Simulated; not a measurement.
# Sc7Cl10: a trial structure relaxed, part 3 of 3

Where does Sc7Cl10 go from the start given, structure listed in a database for this formula (C2/m, No. 12)?

DFT PBE, scalar-relativistic, plane waves, PAW. Earlier steps stand in the parts before.

**5. Second relaxation**

input.yaml

```yaml
crystal:
  lattice:
    - [10.0947915208, -1.77474877, 0.4008723805]
    - [10.0947915208, 1.77474877, 0.4008723805]
    - [0.3754257529, 0.0, 12.8977441138]
  atoms:
    - { symbol: Sc, position: [0.1881794376, 0.1881794376, 0.5343156871] }
    - { symbol: Sc, position: [0.8118205624, 0.8118205624, 0.4656843129] }
    - { symbol: Sc, position: [0.2998506474, 0.2998506474, 0.6892187789] }
    - { symbol: Sc, position: [0.7001493526, 0.7001493526, 0.3107812211] }
    - { symbol: Sc, position: [0.6665619127, 0.6665619127, 0.7498641974] }
    - { symbol: Sc, position: [0.3334380873, 0.3334380873, 0.2501358026] }
    - { symbol: Sc, position: [0.0, 0.0, 0.0] }
    - { symbol: Cl, position: [0.1074544849, 0.1074544849, 0.8749831192] }
    - { symbol: Cl, position: [0.8925455151, 0.8925455151, 0.1250168808] }
    - { symbol: Cl, position: [0.7741958454, 0.7741958454, 0.8371960207] }
    - { symbol: Cl, position: [0.2258041546, 0.2258041546, 0.1628039793] }
    - { symbol: Cl, position: [0.4506319703, 0.4506319703, 0.8921040697] }
    - { symbol: Cl, position: [0.5493680297, 0.5493680297, 0.1078959303] }
    - { symbol: Cl, position: [0.8862865606, 0.8862865606, 0.6298672802] }
    - { symbol: Cl, position: [0.4054872743, 0.4054872743, 0.3948951681] }
    - { symbol: Cl, position: [0.5945127257, 0.5945127257, 0.6051048319] }
    - { symbol: Cl, position: [0.1137134394, 0.1137134394, 0.3701327198] }
basis:
  ecutwfc: 420
kpoints:
  mp_grid: { grid: [10, 10, 4] }
hamiltonian:
  xc: pbe
scf:
  occupations: { method: gaussian, width: 0.1 }
output:
  forces: true
  stress: true
  eigenvalues: true
relax:
  adjacent_minimum: "off"
  f_tol: 0.01
  max_steps: 80
  cell: { stress_tol: 0.05 }
```

Command:

```console
dft run input.yaml --threads 4 --pin off --max-ram 10240MiB --backend cpu --events-out ev --progress --plain --runs-dir out
```

The program printed:

```text
Warning: RAYON_NUM_THREADS=4 ignored (pool sized by the plan → 4); use --threads N
basis.fft_grid_basis auto: the FFT boxes are laid along the combinations [[1, -1, 0], [0, 1, 0], [0, 0, 1]] of the cell's own vectors, 3.549, 10.257 and 12.903 Å long. The dense box has 24×72×90 points. Along the cell's own vectors, as sized, it would have 72×72×90, 3.00 times as many. Of the 4 symmetry operations that the crystal satisfies within crystal.symmetry.tolerance (time reversal apart; of a slab, those that keep its plane) the dense box along the cell's own vectors carries 4, and the one as laid loses 2 of those. basis.fft_grid_basis: typed keeps the cell's own vectors: state it where this run's energies or levels are differenced outside the engine with another run's, or held beside a run that keeps those vectors.
Engine: dft, aarch64-unknown-linux-gnu
Pseudopotentials: kind: paw
Pseudopotential: Sc, paw, valence charge 11, recommended cutoff 420 eV (normal), Sc.paw
Pseudopotential: Cl, paw, valence charge 7, recommended cutoff 420 eV (normal), Cl.paw
Functional definition: PBE
  parameter kappa = 0.804
  parameter beta = 0.06672455060314922
  exchange = pbe_x(kappa = kappa, mu = beta*pi^2/3)
  correlation = pbe_c(beta = beta)
Crystal: 17 atoms, lattice volume = 461.611 Å³
Basis set: ecut = 420 eV, 8987 PW (Γ), FFT grids on a1−a2, a2, a3, exchange–correlation on 48×144×180 points (8 copies of the dense FFT grid, shifted against one another)
Bands: 91, of which v1, the nominal top of the filled ones, is band 74 counted from 1 (73 counted from 0)
Symmetry: 4 space group operations
Space group: C2/m (ITA 12), of the structure as read, at distance tolerance 7.7e-5 Å
k-points: 117 of 400
Non-local potential: Sc, projectors of the file, l = 0: 3, l = 1: 2, l = 2: 3, l = 3: 1
Non-local potential: Cl, projectors of the file, l = 0: 2, l = 1: 2, l = 2: 2
PAW form: soft (Blöchl's): semilocal exchange-correlation on the pseudo side does not see the compensation charge
PAW one-centre angular grid: Sc, 590 points (default); XC on 64 Gauss nodes
PAW one-centre angular grid: Cl, 110 points (default); XC on 64 Gauss nodes
Initial density: superposition of atomic densities (neutral atoms: chi_scale 0, normalization atom), corrected by the library's trained network
Initial wavefunctions: pseudopotential atomic-orbital guess
Functional: x = pbe(κ = 0.804, μ = 0.2195149727645171), c = pbe(β = 0.06672455060314922)
SCF iter   1: F=—  HF=-25774.988893 eV  |F-HF|=—  |Δ(HF+E_count)|=         —  Δρ=8.71e-3  dr2=2.36e0  ethr=1.77e-3  ⟨swp⟩=6.0  Hψ=41454  notcnv=0
preconditioner: auto → LDOS  [insulator: Δε(μ)=0.151 eV  Ē_g=8.609 eV  σ=0.100 eV  W_gap=0.71  n_scr=88 (ndim 8)  ℏωp=16.5 eV  f_vac=0.173  D(μ)=2.70/eV (n_scr^D=10)  ε∞_Penn≈4.7  β→1.0]
SCF iter   2: F=—  HF=-25777.133414 eV  |F-HF|=—  |Δ(HF+E_count)|=    2.14e0  Δρ=7.25e-2  dr2=1.48e2  ethr=1.61e-3  ⟨swp⟩=3.0  Hψ=17676  notcnv=0  defer=1220  recentre
SCF iter   3: F=—  HF=-25774.932665 eV  |F-HF|=—  |Δ(HF+E_count)|=    2.20e0  Δρ=7.39e-3  dr2=1.72e0  ethr=1.61e-3  ⟨swp⟩=3.0  Hψ=14787  notcnv=0  defer=195
SCF iter   4: F=—  HF=-25774.880196 eV  |F-HF|=—  |Δ(HF+E_count)|=   5.25e-2  Δρ=5.07e-3  dr2=7.25e-1  ethr=1.17e-3  ⟨swp⟩=1.0  Hψ=12285  notcnv=0  defer=260
SCF iter   5: F=—  HF=-25774.847249 eV  |F-HF|=—  |Δ(HF+E_count)|=   3.29e-2  Δρ=2.46e-3  dr2=3.88e-2  ethr=4.94e-4  ⟨swp⟩=2.0  Hψ=10264  notcnv=0  defer=301
SCF iter   6: F=—  HF=-25774.845284 eV  |F-HF|=—  |Δ(HF+E_count)|=   1.96e-3  Δρ=7.69e-4  dr2=5.43e-3  ethr=2.64e-5  ⟨swp⟩=2.0  Hψ=18320  notcnv=0  defer=301
SCF iter   7: F=—  HF=-25774.848028 eV  |F-HF|=—  |Δ(HF+E_count)|=   2.74e-3  Δρ=1.68e-3  dr2=2.42e-2  ethr=3.70e-6  ⟨swp⟩=2.0  Hψ=18338  notcnv=0  defer=327  recentre
SCF iter   8: F=—  HF=-25774.845616 eV  |F-HF|=—  |Δ(HF+E_count)|=   2.41e-3  Δρ=9.84e-4  dr2=2.61e-2  ethr=3.70e-6  ⟨swp⟩=2.1  Hψ=19107  notcnv=0  defer=461
SCF iter   9: F=—  HF=-25774.844868 eV  |F-HF|=—  |Δ(HF+E_count)|=   7.48e-4  Δρ=5.00e-4  dr2=4.63e-3  ethr=3.70e-6  ⟨swp⟩=1.6  Hψ=11393  notcnv=0  defer=688
SCF iter  10: F=—  HF=-25774.844619 eV  |F-HF|=—  |Δ(HF+E_count)|=   2.49e-4  Δρ=5.45e-5  dr2=3.48e-5  ethr=3.15e-6  ⟨swp⟩=2.0  Hψ=14290  notcnv=0  defer=691
SCF iter  11: F=—  HF=-25774.844607 eV  |F-HF|=—  |Δ(HF+E_count)|=   1.19e-5  Δρ=3.96e-5  dr2=3.12e-5  ethr=2.37e-8  ⟨swp⟩=2.0  Hψ=14165  notcnv=0  defer=670
SCF iter  12: F=—  HF=-25774.844606 eV  |F-HF|=—  |Δ(HF+E_count)|=   9.18e-7  Δρ=1.56e-5  dr2=2.95e-6  ethr=2.12e-8  ⟨swp⟩=1.0  Hψ=9682  notcnv=0  defer=668
SCF iter  13: F=—  HF=-25774.844606 eV  |F-HF|=—  |Δ(HF+E_count)|=   2.17e-7  Δρ=6.77e-6  dr2=2.76e-7  ethr=2.00e-9  ⟨swp⟩=2.0  Hψ=12521  notcnv=0  defer=666
SCF iter  14: F=—  HF=-25774.844606 eV  |F-HF|=—  |Δ(HF+E_count)|=   6.90e-9  Δρ=3.39e-6  dr2=1.31e-7  ethr=6.80e-11  ⟨swp⟩=12.7  Hψ=44636  notcnv=0
SCF iter  15: F=-25774.844606 eV  HF=-25774.844606 eV  |F-HF|=9.87e-9  |Δ(HF+E_count)|=   1.70e-9  Δρ=1.37e-6  dr2=1.57e-8  ethr=6.80e-11  ⟨swp⟩=3.3  Hψ=25186  notcnv=0
SCF 1 converged in 15 iterations: F = -25774.844606 eV  dr2 = 1.57e-8
relax step   1: F+E_penalty+E_count = -25774.84460556 eV  Δ(F+E_penalty+E_count) = +0.000e0 eV  max|allowed force component| = 8.284e-3 eV/Å  Δτ_max = 0.0000 Å  P = +0.001 GPa  Ω = 461.611 Å³  (15 SCF iters, dr2 threshold 1.00e-7 eV, accepted)
Initial density: handed on by an earlier stage of this run
Initial wavefunctions: pseudopotential atomic-orbital guess (no wavefunctions were taken with the density)
iter 1 solved again at ethr=1.38e-6 eV; its pass at ethr=3.10e-3 eV (dr2=2.03e-3 eV) is discarded
SCF iter   1: F=—  HF=-25774.844616 eV  |F-HF|=—  |Δ(HF+E_count)|=         —  Δρ=3.28e-6  dr2=9.02e-8  ethr=1.38e-6  ⟨swp⟩=4.0  Hψ=65983  notcnv=0
eigensolver tolerance schedule: the retry pair's looser diagonalisation over-reported the residual by 22498.74 of it (diagonalisation noise at an unbounded share of the residual, at the tolerance the schedule requests for it); recorded, not acted on — ethr = c·dr2/N_el stays at c = 1.0e-1
preconditioner: auto → LDOS  [metal: Δε(μ)=0.030 eV  Ē_g=8.610 eV  σ=0.100 eV  W_gap=0.16  n_scr=88 (ndim 8)  ℏωp=16.5 eV  f_vac=0.171  D(μ)=8.40/eV (n_scr^D=34)  β→1.0]
SCF iter   2: F=—  HF=-25774.844606 eV  |F-HF|=—  |Δ(HF+E_count)|=   1.02e-5  Δρ=3.93e-6  dr2=1.28e-7  ethr=6.13e-11  ⟨swp⟩=4.1  Hψ=26246  notcnv=0
SCF iter   3: F=—  HF=-25774.844606 eV  |F-HF|=—  |Δ(HF+E_count)|=   2.50e-8  Δρ=1.28e-6  dr2=8.66e-9  ethr=6.13e-11  ⟨swp⟩=2.0  Hψ=14603  notcnv=0
SCF iter   4: F=—  HF=-25774.844606 eV  |F-HF|=—  |Δ(HF+E_count)|=  3.78e-10  Δρ=6.54e-7  dr2=3.11e-9  ethr=5.89e-12  ⟨swp⟩=2.1  Hψ=15497  notcnv=0
SCF iter   5: F=—  HF=-25774.844606 eV  |F-HF|=—  |Δ(HF+E_count)|=  1.60e-10  Δρ=2.36e-7  dr2=5.21e-10  ethr=2.12e-12  ⟨swp⟩=2.0  Hψ=14933  notcnv=0
SCF iter   6: F=-25774.844606 eV  HF=-25774.844606 eV  |F-HF|=8.37e-11  |Δ(HF+E_count)|=  7.64e-11  Δρ=1.35e-7  dr2=1.17e-10  ethr=1.00e-12  ⟨swp⟩=7.6  Hψ=36754  notcnv=0
SCF 2 converged in 6 iterations: F = -25774.844606 eV  dr2 = 1.17e-10
relax step   2: F+E_penalty+E_count = -25774.84460557 eV  Δ(F+E_penalty+E_count) = -1.025e-8 eV  max|allowed force component| = 8.253e-3 eV/Å  Δτ_max = 0.0000 Å  P = +0.001 GPa  Ω = 461.611 Å³  stress off target by 4.29e-3 GPa  SCF on the basis re-selected at this cell (its energy is not comparable with the rows above)  (6 SCF iters)
basis re-selected at this cell: Δ(F+E_penalty+E_count) = -1.025e-8 eV, ΔP = +0.000 GPa vs the last step (what re-selecting the basis moved, of the pressure what is left beyond the Pulay correction that the steps carried, after the strain that the cell walked since its last selection, with what the two solves' SCF thresholds leave and, on support functions, any second-order correction that the steps lacked; it is no measure of the basis error at this ecutwfc). This SCF's stress stands 4.29e-3 GPa from its target on what of the cell is left free (relax.cell.stress_tol is 5.00e-2 GPa) and its largest allowed force component is 8.25e-3 eV/Å (relax.f_tol is 1.00e-2 eV/Å): within both
SCF converged after 6 iterations
Free energy (F): -25774.844606 eV
Harris-Foulkes:  -25774.844606 eV  (|F-HF|=8.37e-11)
Internal energy: -25774.802621 eV  (E = F + TS)
E sigma→0 (E₀):  -25774.823613 eV
Entropy (-TS):   -0.041985 eV (-2.470 meV/atom)
Fermi energy:    5.859992 eV
--- Per-component energies (eV) ---
  E_band       = -1715.813501
  E_kinetic    = 3442.610700
  E_local      = -13083.838115  (includes V_loc(G=0)·N_el)
  E_nonlocal   = 860.549831
  E_hartree    = 4986.704435
  E_xc         = -1806.003510
  E_vxc        = -2130.049351  (∫ρ·V_xc dr)
  E_paw        = -13279.823210  (= ΣΔE_a)
  E_vpaw       = -778.496135  (= ΣTr[D̂ρ^β])
  E_aug_tail   = 0.000971  (compensation charges beyond the density's cutoff)
  E_ewald      = -6895.003723
  E_smearing   = -0.041985  (= −TS)
  E_closure    = 0.000000  (closes the sum)
  Σ components = -25774.844606   (vs F -25774.844606, Δ=0.00e0)
--- Forces (eV/Å), atoms counted from 1 ---
  atom   1  Sc     0.00246155     0.00000000    -0.00042185
  atom   2  Sc    -0.00246155     0.00000000     0.00042185
  atom   3  Sc    -0.00242219     0.00000000    -0.00213573
  atom   4  Sc     0.00242219     0.00000000     0.00213573
  atom   5  Sc     0.00825269     0.00000000     0.00296347
  atom   6  Sc    -0.00825269     0.00000000    -0.00296347
  atom   7  Sc     0.00000000     0.00000000     0.00000000
  atom   8  Cl    -0.00076577     0.00000000    -0.00183316
  atom   9  Cl     0.00076577     0.00000000     0.00183316
  atom  10  Cl    -0.00281117     0.00000000    -0.00164534
  atom  11  Cl     0.00281117     0.00000000     0.00164534
  atom  12  Cl     0.00095210     0.00000000     0.00169710
  atom  13  Cl    -0.00095210     0.00000000    -0.00169710
  atom  14  Cl    -0.00010982     0.00000000    -0.00058494
  atom  15  Cl     0.00196837     0.00000000    -0.00008362
  atom  16  Cl    -0.00196837     0.00000000     0.00008362
  atom  17  Cl     0.00010982     0.00000000     0.00058494
  max |Σ_I F_I| component: 2.71e-20 eV/Å
--- Stress (GPa, compression-positive) ---
        0.001460       0.000000       0.001344
        0.000000      -0.001462       0.000000
        0.001344       0.000000       0.003651
  P = ⅓ Tr σ = 0.0012 GPa (0.012 kbar)
--- Band table (eV; the first three rows and the last of 117) ---
  k-point 0: bands = ["-45.5542", "-44.4555", "-44.4555", "-44.2218", "-44.2215", "-43.6353", "-43.6061", "-24.3115", "-24.0971", "-24.0960", "-23.3174", "-23.3170", "-23.0882", "-23.0864", "-22.9193", "-22.9181", "-22.9017", "-22.8982", "-22.8745", "-22.8739", "-22.7571", "-22.7550", "-22.3452", "-22.2486", "-22.2344", "-22.2286", "-22.1721", "-22.1675", "-11.5116", "-11.4012", "-11.3450", "-11.2823", "-11.0588", "-11.0402", "-11.0196", "-10.8450", "-10.8339", "-10.7628", "-0.9349", "-0.6622", "-0.5548", "-0.4482", "-0.3784", "-0.1513", "-0.0979", "0.1748", "0.1767", "0.2637", "0.3843", "0.4687", "0.5755", "0.7727", "0.8852", "0.9007", "1.0566", "1.0690", "1.1198", "1.1268", "1.2498", "1.3203", "1.3414", "1.3820", "1.4683", "1.5176", "1.6382", "1.6694", "1.7247", "1.7625", "3.9165", "4.7517", "5.2346", "5.4118", "5.6929", "5.7094", "6.1027", "6.4763", "6.6808", "6.7204", "6.8066", "6.9764", "7.0157", "7.1024", "7.1276", "7.1410", "7.2865", "7.5311", "7.5450", "7.6080", "7.7039", "7.7065", "7.9009"]
  k-point 1: bands = ["-45.5542", "-44.4555", "-44.4555", "-44.2218", "-44.2215", "-43.6353", "-43.6061", "-24.3115", "-24.0971", "-24.0960", "-23.3174", "-23.3170", "-23.0882", "-23.0864", "-22.9193", "-22.9181", "-22.9017", "-22.8982", "-22.8745", "-22.8739", "-22.7571", "-22.7550", "-22.3452", "-22.2485", "-22.2344", "-22.2286", "-22.1721", "-22.1675", "-11.5077", "-11.4120", "-11.3398", "-11.2796", "-11.0708", "-11.0388", "-11.0079", "-10.8474", "-10.8331", "-10.7635", "-0.9318", "-0.6537", "-0.5193", "-0.5073", "-0.3720", "-0.1657", "-0.0445", "0.0809", "0.1709", "0.3042", "0.3797", "0.4934", "0.6047", "0.7727", "0.8250", "0.9322", "1.0581", "1.0682", "1.1135", "1.1326", "1.2525", "1.3436", "1.3717", "1.3793", "1.4547", "1.5095", "1.6365", "1.6728", "1.7233", "1.7303", "3.9385", "4.7076", "5.2796", "5.3969", "5.6732", "5.7221", "6.1132", "6.4709", "6.6991", "6.7092", "6.8053", "6.9858", "7.0015", "7.0663", "7.1466", "7.1797", "7.2782", "7.5004", "7.5467", "7.6010", "7.6059", "7.8141", "7.9110"]
  k-point 2: bands = ["-45.5542", "-44.4555", "-44.4555", "-44.2218", "-44.2215", "-43.6353", "-43.6061", "-24.3115", "-24.0971", "-24.0960", "-23.3174", "-23.3170", "-23.0882", "-23.0864", "-22.9193", "-22.9181", "-22.9017", "-22.8982", "-22.8745", "-22.8739", "-22.7571", "-22.7550", "-22.3452", "-22.2485", "-22.2344", "-22.2286", "-22.1721", "-22.1675", "-11.5032", "-11.4219", "-11.3361", "-11.2766", "-11.0798", "-11.0373", "-10.9992", "-10.8497", "-10.8325", "-10.7642", "-0.9292", "-0.6266", "-0.5664", "-0.4513", "-0.4283", "-0.1355", "-0.0076", "0.0012", "0.1577", "0.3535", "0.3688", "0.5221", "0.5647", "0.7726", "0.8392", "0.9389", "1.0601", "1.0670", "1.1097", "1.1359", "1.3104", "1.3450", "1.3461", "1.3761", "1.3958", "1.5940", "1.6352", "1.6639", "1.6761", "1.7219", "3.9618", "4.6659", "5.3388", "5.3646", "5.6593", "5.7285", "6.1234", "6.4658", "6.6887", "6.7559", "6.7701", "6.9681", "7.0304", "7.0437", "7.1624", "7.2012", "7.2657", "7.4709", "7.5473", "7.5639", "7.5980", "7.8821", "7.9085"]
  k-point 116: bands = ["-45.5542", "-44.4555", "-44.4555", "-44.2218", "-44.2215", "-43.6353", "-43.6061", "-24.3115", "-24.0971", "-24.0960", "-23.3174", "-23.3170", "-23.0882", "-23.0864", "-22.9193", "-22.9181", "-22.9017", "-22.8982", "-22.8745", "-22.8739", "-22.7571", "-22.7550", "-22.3452", "-22.2485", "-22.2344", "-22.2286", "-22.1722", "-22.1675", "-11.4827", "-11.4163", "-11.3722", "-11.2800", "-11.0739", "-11.0253", "-11.0026", "-10.8610", "-10.8216", "-10.7644", "-0.9937", "-0.7228", "-0.4709", "-0.4584", "-0.2400", "-0.1452", "-0.1163", "0.0806", "0.2093", "0.2731", "0.3202", "0.4418", "0.6622", "0.7729", "0.8668", "1.0500", "1.0681", "1.0727", "1.1221", "1.1276", "1.1901", "1.3357", "1.3553", "1.3766", "1.4067", "1.4615", "1.6451", "1.6648", "1.6933", "1.7178", "4.0018", "4.7489", "5.2355", "5.4155", "5.6566", "5.7036", "6.1217", "6.4757", "6.6976", "6.7475", "6.7520", "6.9753", "7.0150", "7.0764", "7.1345", "7.2036", "7.2845", "7.5376", "7.5446", "7.6079", "7.6231", "7.7026", "7.9006"]
--- Relaxed structure (1 steps of the walk, 1 accepted, 1 SCFs on fresh bases) ---
  F+E_penalty+E_count = -25774.84460557 eV   max|allowed force component| = 8.253e-3 eV/Å   (the final SCF, on the basis selected at the relaxed cell)
  cell:  # Å, volume = 461.6105 Å³
    - [10.0947915208, -1.77474877, 0.4008723805]
    - [10.0947915208, 1.77474877, 0.4008723805]
    - [0.3754257529, 0.0, 12.8977441138]
  atoms:
    - { symbol: Sc, position: [0.1881794376, 0.1881794376, 0.5343156871] }
    - { symbol: Sc, position: [0.8118205624, 0.8118205624, 0.4656843129] }
    - { symbol: Sc, position: [0.2998506474, 0.2998506474, 0.6892187789] }
    - { symbol: Sc, position: [0.7001493526, 0.7001493526, 0.3107812211] }
    - { symbol: Sc, position: [0.6665619127, 0.6665619127, 0.7498641974000001] }
    - { symbol: Sc, position: [0.3334380873, 0.3334380873, 0.25013580260000007] }
    - { symbol: Sc, position: [0.0, 0.0, 0.0] }
    - { symbol: Cl, position: [0.10745448489999998, 0.10745448489999998, 0.8749831192000002] }
    - { symbol: Cl, position: [0.8925455151, 0.8925455151, 0.12501688080000004] }
    - { symbol: Cl, position: [0.7741958454, 0.7741958454, 0.8371960207] }
    - { symbol: Cl, position: [0.2258041546, 0.2258041546, 0.1628039793] }
    - { symbol: Cl, position: [0.45063197029999996, 0.45063197029999996, 0.8921040697] }
    - { symbol: Cl, position: [0.5493680297, 0.5493680297, 0.10789593030000001] }
    - { symbol: Cl, position: [0.8862865606, 0.8862865606, 0.6298672802000002] }
    - { symbol: Cl, position: [0.4054872743, 0.4054872743, 0.3948951681000001] }
    - { symbol: Cl, position: [0.5945127257, 0.5945127257, 0.6051048319000001] }
    - { symbol: Cl, position: [0.1137134394, 0.1137134394, 0.3701327198] }
```

Wall time 3 min (4 threads of Arm Neoverse V2, shared host); peak memory 3.4 GiB.

The steps of the relaxation:

| step | energy from step 1 (eV/cell) | largest force component (eV/Å) | pressure (GPa) | volume (Å³) |
| --- | --- | --- | --- | --- |
| 1 | 0.0000 | 0.0083 | 0.00 | 461.61 |
| 2 | 0.0000 | 0.0083 | 0.00 | 461.61 |

Step 1 is the start. Step 2 repeats the geometry before it on a plane-wave basis chosen anew for that cell, so its energy need not be comparable with the rows above.

Lengths and angles in the start's conventional setting:

|  | before | after | change |
| --- | --- | --- | --- |
| a (Å) | 20.205 | 20.205 | 0.0 % |
| b (Å) | 3.549 | 3.549 | 0.0 % |
| c (Å) | 12.903 | 12.903 | 0.0 % |
| volume (Å³/atom) | 27.15 | 27.15 | 0.0 % |
| shortest distance (Å) | 2.446 | 2.446 | 0.0 % |
| space group (0.01 Å) | C2/m | C2/m | same |

Forces and stress were held to the start's 4 operations: a distortion of lower symmetry was not tested.

**6. Results**

What follows sums up all 3 parts. Changes of volume or cell count from the first structure of part 1.

Formation energies count from the elements, computed with the same settings in runs not shown here.

```
                          quantity                                                                        value
               cell (conventional)  a = 20.205 Å, b = 3.549 Å, c = 12.903 Å, α = 90.00°, β = 93.94°, γ = 90.00°
                       space group                                                                C2/m (No. 12)
                            volume                                                                27.15 Å³/atom
                   gap on the mesh                                                                 none (metal)
formation energy from the elements                                                               -1.748 eV/atom
```

What this shows: The space group stayed C2/m, and from the first guess the volume went from 24.58 to 27.15 Å³/atom. With -1.75 eV/atom it lies under the elements, which doesn't yet make it stable against other compounds of them. Spin polarisation is off in the runs that give these values; a magnetic solution could lie lower.
